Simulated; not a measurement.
# SnBiCl3: what a guessed cell relaxes into, part 2 of 2

Where does this trial cell of SnBiCl3 go when cell and atoms are let free?

DFT PBE, scalar-relativistic, plane waves, PAW. The steps go on from the part before.

## (4) Final relaxation

The end of the coarse run is made exact in the group found at a tolerance of 0.06 Å and reduced to its primitive cell.

File input.yaml:

```yaml
crystal:
  lattice:
    - [5.558416962, 0.0, 0.0]
    - [0.0, 5.558416962, 0.0]
    - [0.0, 0.0, 5.558416962]
  atoms:
    - { symbol: Sn, position: [0.0, 0.0, 0.0] }
    - { symbol: Bi, position: [0.5, 0.5, 0.5] }
    - { symbol: Cl, position: [0.0, 0.5, 0.5] }
    - { symbol: Cl, position: [0.5, 0.5, 0.0] }
    - { symbol: Cl, position: [0.5, 0.0, 0.5] }
basis:
  ecutwfc: 420
kpoints:
  mp_grid: { grid: [8, 8, 8] }
hamiltonian:
  xc: pbe
scf:
  occupations: { method: gaussian, width: 0.1 }
output:
  forces: true
  stress: true
  eigenvalues: true
relax:
  adjacent_minimum: "off"
  f_tol: 0.01
  max_steps: 80
  cell: { stress_tol: 0.05 }
```

On the command line:

```bash
dft run input.yaml --threads 1 --pin off --max-ram 2048MiB --backend cpu --events-out ev --progress --plain --runs-dir out
```

The program printed, cut to the lines that bear on the results:

```text
Warning: RAYON_NUM_THREADS=1 ignored (pool sized by the plan → 1); use --threads N
[...]
Pseudopotentials: kind: paw
Pseudopotential: Sn, paw, valence charge 14, recommended cutoff 420 eV (normal), Sn.paw
Pseudopotential: Bi, paw, valence charge 15, recommended cutoff 420 eV (normal), Bi.paw
Pseudopotential: Cl, paw, valence charge 7, recommended cutoff 420 eV (normal), Cl.paw
Functional definition: PBE
[...]
Crystal: 5 atoms, lattice volume = 171.733 Å³
Basis set: ecut = 420 eV, 3407 PW (Γ), exchange–correlation on 80×80×80 points (8 copies of the dense FFT grid, shifted against one another)
Bands: 30, of which v1, the nominal top of the filled ones, is band 25 counted from 1 (24 counted from 0)
Symmetry: 48 space group operations
Space group: Pm-3m (ITA 221), of the structure as read, at distance tolerance 5.6e-5 Å
k-points: 35 of 512
[...]
--- Stress (GPa, compression-positive) ---
       -0.026277       0.000000       0.000000
        0.000000      -0.026277       0.000000
        0.000000       0.000000      -0.026277
  P = ⅓ Tr σ = -0.0263 GPa (-0.263 kbar)
--- Band table (eV; the first three rows and the last of 35) ---
[...]
--- Relaxed structure (2 steps of the walk, 2 accepted, 1 SCFs on fresh bases) ---
  F+E_penalty+E_count = -21660.44734943 eV   max|allowed force component| = 1.391e-29 eV/Å   (the final SCF, on the basis selected at the relaxed cell)
  cell:  # Å, volume = 171.3716 Å³
    - [5.554516497015226, 6.419766481290786e-35, -3.209883240645393e-35]
    - [6.419766481290786e-35, 5.554516497015226, 0.0]
    - [3.209883240645393e-35, 0.0, 5.554516497015226]
  atoms:
    - { symbol: Sn, position: [-1.4617501724735939e-36, -7.263635116303973e-37, -3.185171672118387e-36] }
    - { symbol: Bi, position: [0.5, 0.5, 0.5] }
    - { symbol: Cl, position: [-2.905454046521588e-36, 0.5, 0.5] }
    - { symbol: Cl, position: [0.5, 0.5, -2.977639240223989e-37] }
    - { symbol: Cl, position: [0.5, -3.2528452912143863e-36, 0.5] }
```

Wall time 32 s (1 thread of Intel Xeon Platinum 8488C (Sapphire Rapids), shared host); peak memory 0.56 GiB.

Step by step:

| step | E - E(step 1) (eV/cell) | largest force component (eV/Å) | pressure (GPa) | volume (Å³) |
| --- | --- | --- | --- | --- |
| 1 | 0.0000 | 0.0000 | -0.08 | 171.73 |
| 2 | -0.0002 | 0.0000 | -0.03 | 171.37 |
| 3 | -0.0001 | 0.0000 | -0.03 | 171.37 |

Step 1 is the start. Step 3 repeats the geometry before it on a plane-wave basis chosen anew for that cell, so its energy need not be comparable with the rows above.

|  | before | after | change |
| --- | --- | --- | --- |
| a (Å) | 5.558 | 5.555 | -0.1 % |
| b (Å) | 5.558 | 5.555 | -0.1 % |
| c (Å) | 5.558 | 5.555 | -0.1 % |
| volume (Å³/atom) | 34.35 | 34.27 | -0.2 % |
| shortest distance (Å) | 2.779 | 2.777 | -0.1 % |
| space group (0.01 Å) | Pm-3m | Pm-3m | same |

The run keeps the 48 symmetry operations of the start, so it could not have lowered the symmetry.

## (5) Changed: occupations.method fermi_dirac, occupations.width 0.15

File input.yaml:

```yaml
crystal:
  lattice:
    - [5.554516497, 0.0, 0.0]
    - [0.0, 5.554516497, 0.0]
    - [0.0, 0.0, 5.554516497]
  atoms:
    - { symbol: Sn, position: [0.0, 0.0, 0.0] }
    - { symbol: Bi, position: [0.5, 0.5, 0.5] }
    - { symbol: Cl, position: [0.0, 0.5, 0.5] }
    - { symbol: Cl, position: [0.5, 0.5, 0.0] }
    - { symbol: Cl, position: [0.5, 0.0, 0.5] }
basis:
  ecutwfc: 420
kpoints:
  mp_grid: { grid: [8, 8, 8] }
hamiltonian:
  xc: pbe
scf:
  occupations: { method: fermi_dirac, width: 0.15 }
output:
  forces: true
  eigenvalues: true
  stress: true
```

On the command line:

```bash
dft run input.yaml --threads 1 --pin off --max-ram 2048MiB --backend cpu --events-out ev --progress --plain --runs-dir out
```

The program printed, cut to the lines that bear on the results:

```text
Warning: RAYON_NUM_THREADS=1 ignored (pool sized by the plan → 1); use --threads N
band count auto-derived: 31 (N_el = 50.0; filled up to band 25; 30 by the electrons, moments and atoms)
[...]
[... 5 set-up lines as earlier in the session ...]
[...]
Crystal: 5 atoms, lattice volume = 171.372 Å³
Basis set: ecut = 420 eV, 3407 PW (Γ), exchange–correlation on 80×80×80 points (8 copies of the dense FFT grid, shifted against one another)
Bands: 31, of which v1, the nominal top of the filled ones, is band 25 counted from 1 (24 counted from 0)
[... 1 set-up line as earlier in the session ...]
[...]
SCF iter   8: F=-21660.654303 eV  HF=-21660.654303 eV  |F-HF|=3.57e-9  |Δ(HF+E_count)|=   3.92e-8  Δρ=1.33e-6  dr2=8.02e-9  ethr=2.00e-10  ⟨swp⟩=8.3  Hψ=5188  notcnv=0
[...]
SCF converged after 8 iterations
Free energy (F): -21660.654303 eV
[...]
E sigma→0 (E₀):  -21660.443686 eV
Entropy (-TS):   -0.421234 eV (-84.247 meV/atom)
Fermi energy:    5.239738 eV
[...]
--- Forces (eV/Å), atoms counted from 1 ---
  atom   1  Sn    -0.00000000    -0.00000000     0.00000000
  atom   2  Bi     0.00000000    -0.00000000     0.00000000
  atom   3  Cl     0.00000000     0.00000000    -0.00000000
  atom   4  Cl    -0.00000000    -0.00000000    -0.00000000
  atom   5  Cl    -0.00000000     0.00000000     0.00000000
[...]
--- Stress (GPa, compression-positive) ---
        0.245916       0.000000       0.000000
        0.000000       0.245916       0.000000
        0.000000       0.000000       0.245916
  P = ⅓ Tr σ = 0.2459 GPa (2.459 kbar)
--- Band table (eV; the first three rows and the last of 35) ---
[...]
```

It took 10 s on 1 thread of Intel Xeon Platinum 8488C (Sapphire Rapids), shared host; peak memory 0.54 GiB.

| run | ending | energy change | pressure (GPa) | gap (eV) | force (eV/Å) | cycles | time |
| --- | --- | --- | --- | --- | --- | --- | --- |
| step 4 | converged | 0 | 0.0 | 0.00 | 0.00 | - | 32 s |
| variant | converged | -2.2 meV/atom (σ→0) | 0.2 | 0.00 | 0.00 | 8 | 10 s |

Changing the smearing moves the energy by -2.2 meV/atom (σ→0 values).

## (6) Results

This closing draws on all 2 parts. Changes of volume or cell count from the first structure of part 1.

| quantity | value |
| --- | --- |
| symmetry at the end (tolerance 0.05 Å) | space group Pm-3m (No. 221) |
| conventional cell | a = 5.555 Å, b = 5.555 Å, c = 5.555 Å, α = 90.00°, β = 90.00°, γ = 90.00° |
| volume | 34.27 Å³/atom |
| energy over the elements (uncorrected; H, N, O, F and Cl as molecules), grey Sn | -0.27 eV/atom |
| gap on the mesh | none (metal) |

What this shows: The space group Pm-3m (No. 221) is kept, and the volume per atom grows by 23.8 % from the first guess. A negative formation energy is needed for stability but isn't enough; other structures and compounds were not set against it here. No finished test with a distortion of lower symmetry is shown, so the end may be a saddle point. The runs treat Bi without spin-orbit coupling.
